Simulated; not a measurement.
# The Ti-Rh system: small convex hull

Aim: a small convex hull, for the Ti-Rh system, run from a script.

The COD entry's cell or inner coordinates are ideal or old and differ from later refinements, so a difference from it is no clean test against experiment.

Program: an electronic-structure code, driven from Python. Level of theory: DFT PBEsol, plane waves, PAW. These are calculated values, not measurements.

**The experiment to reproduce.**

From “Strong-coupling superconductivity of SrIr2 and SrRh2: Phonon engineering of metallic Ir and Rh”, 2021, arxiv:2108.03692, for a bulk crystal of Rh: lattice constant a 3.803 Å.

The results are compared with them further down.

## (1) The structure

TiRh Pm-3m: The structure is cubic, space group Pm-3m (No. 221). Conventional cell: a = 3.115 Å, b = 3.115 Å, c = 3.115 Å, α = 90.00°, β = 90.00°, γ = 90.00°. Around Ti (site symmetry m-3m) lie 8 Rh at 2.70 Å. Around Rh (site symmetry m-3m) lie 8 Ti at 2.70 Å.

TiRh P4/mmm: The structure is tetragonal, space group P4/mmm (No. 123). Conventional cell: a = 2.988 Å, b = 2.988 Å, c = 3.350 Å, α = 90.00°, β = 90.00°, γ = 90.00°. Ti (site symmetry 4/mmm) is surrounded by 8 Rh at 2.70 Å and 4 Ti at 2.99 Å. Around Rh (site symmetry 4/mmm) lie 8 Ti at 2.70 Å and 4 Rh at 2.99 Å.

Ti P6_3/mmc: Symmetry: P6_3/mmc, No. 194, hexagonal system. The conventional cell has a = 2.950 Å, b = 2.950 Å, c = 4.680 Å, α = 90.00°, β = 90.00°, γ = 120.00°. Ti (site symmetry -6m2) has 12 Ti at 2.89 to 2.95 Å as nearest neighbours.

Rh Fm-3m: It takes space group Fm-3m (No. 225, cubic). The conventional cell has a = 3.796 Å, b = 3.796 Å, c = 3.796 Å, α = 90.00°, β = 90.00°, γ = 90.00°. Rh (site symmetry m-3m) has 12 Rh at 2.68 Å as nearest neighbours.

The script holds or builds the structure itself.

## (2) The script

File hull_tirh.py:

```python
"""Stability of Ti-Rh compounds against each other, after relaxing cells and atoms."""

from collections import Counter
import csv

import dft as az
import numpy as np

PHASES = {
    "TiRh Pm-3m": (
        [(3.1152, 0.0, 0.0), (0.0, 3.1152, 0.0), (0.0, 0.0, 3.1152)],
        [
            ("Ti", (0.5, 0.5, 0.5)),
            ("Rh", (0.0, 0.0, 0.0)),
        ],
    ),
    "TiRh P4/mmm": (
        [(2.988, 0.0, 0.0), (0.0, 2.988, 0.0), (0.0, 0.0, 3.35)],
        [
            ("Ti", (0.5, 0.5, 0.5)),
            ("Rh", (0.0, 0.0, 0.0)),
        ],
    ),
    "Ti": (
        [(2.95, 0.0, 0.0), (-1.475, 2.55477, 0.0), (0.0, 0.0, 4.68)],
        [
            ("Ti", (1 / 3, 2 / 3, 0.25)),
            ("Ti", (2 / 3, 1 / 3, 0.75)),
        ],
    ),
    "Rh": (
        [(0.0, 1.89785, 1.89785), (1.89785, 0.0, 1.89785), (1.89785, 1.89785, 0.0)],
        [
            ("Rh", (0.0, 0.0, 0.0)),
        ],
    ),
}


def build(vectors, sites):
    crystal = az.Crystal(lattice=az.Lattice.of(vectors))
    for symbol, position in sites:
        crystal = crystal.atom(symbol, position)
    return crystal


def compute(name, crystal):
    calc = (
        crystal.calculation()
        .functional("PBEsol")
        .basis(420)
        .kpoints(spacing=0.14)
        .occupations("fermi_dirac", width=0.1)
    )
    calc = calc.relax(force_tolerance=0.02, cell=True)
    return calc.run(threads=1, pin="off")


def counts(outcome):
    return Counter(site.symbol for site in outcome.lattice.sites)

def formation_energy(outcome, mu):
    n = counts(outcome)
    return (outcome.report["energy_sigma0_ev"] - sum(k * mu[element] for element, k in n.items())) / sum(n.values())

phases = {name: build(*cell) for name, cell in PHASES.items()}

done = {name: compute(name, crystal) for name, crystal in phases.items()}

# chemical potentials of the elements at zero temperature
references = {"Ti": "Ti", "Rh": "Rh"}
mu = {element: done[name].report["energy_sigma0_ev"] / len(done[name].lattice.sites) for element, name in references.items()}
points = sorted((counts(o)["Rh"] / len(o.lattice.sites), formation_energy(o, mu), name) for name, o in done.items())

# lower hull by a monotone chain
hull = []
for x, e, _ in points:
    while len(hull) > 1 and (hull[-1][0] - hull[-2][0]) * (e - hull[-2][1]) - (hull[-1][1] - hull[-2][1]) * (x - hull[-2][0]) <= 0:
        hull.pop()
    hull.append((x, e))
rows = [(name, x, e, e - np.interp(x, *zip(*hull))) for x, e, name in points]
with open("hull.csv", "w", newline="") as handle:
    writer = csv.writer(handle)
    writer.writerow(["phase", "x(Rh)", "E_form (eV/atom)", "above hull (eV/atom)"])
    writer.writerows([round(v, 4) if isinstance(v, float) else v for v in row] for row in rows)
print(open("hull.csv").read())
print("on the hull of these phases:", ", ".join(row[0] for row in rows if row[3] < 1e-6))
```

## (3) The calls as engine input

The engine receives this input (first run):

```yaml
crystal:
  lattice:
    - [3.1152, 0.0, 0.0]
    - [0.0, 3.1152, 0.0]
    - [0.0, 0.0, 3.1152]
  atoms:
    - { symbol: Ti, position: [0.5, 0.5, 0.5] }
    - { symbol: Rh, position: [0.0, 0.0, 0.0] }
basis:
  ecutwfc: 420.0
kpoints:
  mp_grid:
    kspacing: 0.14
hamiltonian:
  xc: pbesol
scf:
  occupations:
    method: fermi_dirac
    width: 0.1
relax:
  f_tol: 0.02
  cell: {}
```

## (4) Launch

Run with:

```bash
python hull_tirh.py
```

The program printed:

```text
phase,x(Rh),E_form (eV/atom),above hull (eV/atom)
Ti,0.0,0.0,0.0
TiRh P4/mmm,0.5,-0.7489,0.0
TiRh Pm-3m,0.5,-0.7265,0.0224
Rh,1.0,0.0,0.0

on the hull of these phases: Ti, TiRh P4/mmm, Rh
```

Wall time 2 min (1 thread of Arm Neoverse V2, shared host); peak memory 0.58 GiB.

## (5) The engine's runs

One row for each of the 4 runs:

```tsv
run	system	space group at the end	energy (eV/atom)	from the elements (meV/atom)	final volume (Å³/atom)	SCF cycles in all	CPU time (s)
1	TiRh (2 atoms)	Pm-3m	-4407.0471	-726.5	14.49	30	16
2	TiRh (2 atoms)	P4/mmm	-4407.0695	-748.9	14.45	36	50
3	Ti (2 atoms)	P6_3/mmc	-2473.8955	0.0	16.74	38	40
4	Rh (1 atom)	Fm-3m	-6338.7457	0.0	13.52	21	11
```

Energies are extrapolated to zero smearing width, as in the script. Totals carry meaning only in balanced differences at one level of theory.

## (6) The relaxation of run 1, step by step

Relaxation path:

```
step  E - E(step 1) (eV/cell)  largest force component (eV/Å)  pressure (GPa)  volume (Å³)
   1                   0.0000                          0.0000           -7.89        30.23
   2                  -0.0039                          0.0000            8.64        27.89
   3                  -0.0320                          0.0000           -0.56        29.07
   4                  -0.0322                          0.0000           -0.01        28.99
   5                  -0.0318                          0.0000            0.00        28.99
```

Step 1 is the start. Step 5 repeats the geometry before it on a plane-wave basis chosen anew for that cell, so its energy need not be comparable with the rows above.

|  | before | after | change |
| --- | --- | --- | --- |
| a (Å) | 3.115 | 3.072 | -1.4 % |
| b (Å) | 3.115 | 3.072 | -1.4 % |
| c (Å) | 3.115 | 3.072 | -1.4 % |
| volume (Å³/atom) | 15.12 | 14.49 | -4.1 % |
| shortest distance (Å) | 2.698 | 2.660 | -1.4 % |
| space group (0.01 Å) | Pm-3m | Pm-3m | same |

The run keeps the 48 symmetry operations of the start, so it could not have lowered the symmetry.

## (7) How the relaxation of run 4 went

Step by step:

```
step  E - E(step 1) (eV/cell)  largest force component (eV/Å)  pressure (GPa)  volume (Å³)
   1                   0.0000                          0.0000           -3.20        13.67
   2                  -0.0006                          0.0000            2.79        13.39
   3                  -0.0016                          0.0000           -0.06        13.52
   4                  -0.0016                          0.0000            0.00        13.52
   5                  -0.0015                          0.0000            0.00        13.52
```

Step 1 is the start. Step 5 repeats the geometry before it on a plane-wave basis chosen anew for that cell, so its energy need not be comparable with the rows above.

Lengths and angles in the start's conventional setting:

|  | before | after | change |
| --- | --- | --- | --- |
| a (Å) | 3.796 | 3.782 | -0.4 % |
| b (Å) | 3.796 | 3.782 | -0.4 % |
| c (Å) | 3.796 | 3.782 | -0.4 % |
| volume (Å³/atom) | 13.67 | 13.52 | -1.1 % |
| shortest distance (Å) | 2.684 | 2.674 | -0.4 % |
| space group (0.01 Å) | Fm-3m | Fm-3m | same |

Forces and stress were held to the start's 48 operations: a distortion of lower symmetry was not tested.

## (8) Results

```
                                quantity                value
             on the hull of these phases  Ti, TiRh P4/mmm, Rh
                           runs compared                    4
energy of TiRh (run 1) from the elements        -727 meV/atom
energy of TiRh (run 2) from the elements        -749 meV/atom
```

What this shows: Among these few phases the hull runs through Ti, TiRh P4/mmm, Rh; other phases, not tried, may lie lower. TiRh lies 749 meV/atom below its elements, the most of the cells tried. The dearest, run 2, took some 4.8 times as long as run 4. In run 1, the volume shrank by 4.1 % over 3 moves, and the space group stayed Pm-3m. A measured lattice constant a of Rh is 3.803 Å (quoted in “Strong-coupling superconductivity of SrIr2 and SrRh2: Phonon engineering of metallic Ir and Rh”, 2021, arxiv:2108.03692); the calculated 3.782 Å misses it by -0.6 %. That is the cell relaxed with PBEsol, without thermal expansion or zero-point motion. In run 4, over 3 moves the cell shrank by 1.1 % in volume, and the space group stayed Fm-3m. Differences under 10 to 15 meV an atom lie within the error of mesh and functional, so such verdicts may flip; only the cells listed enter the hull.
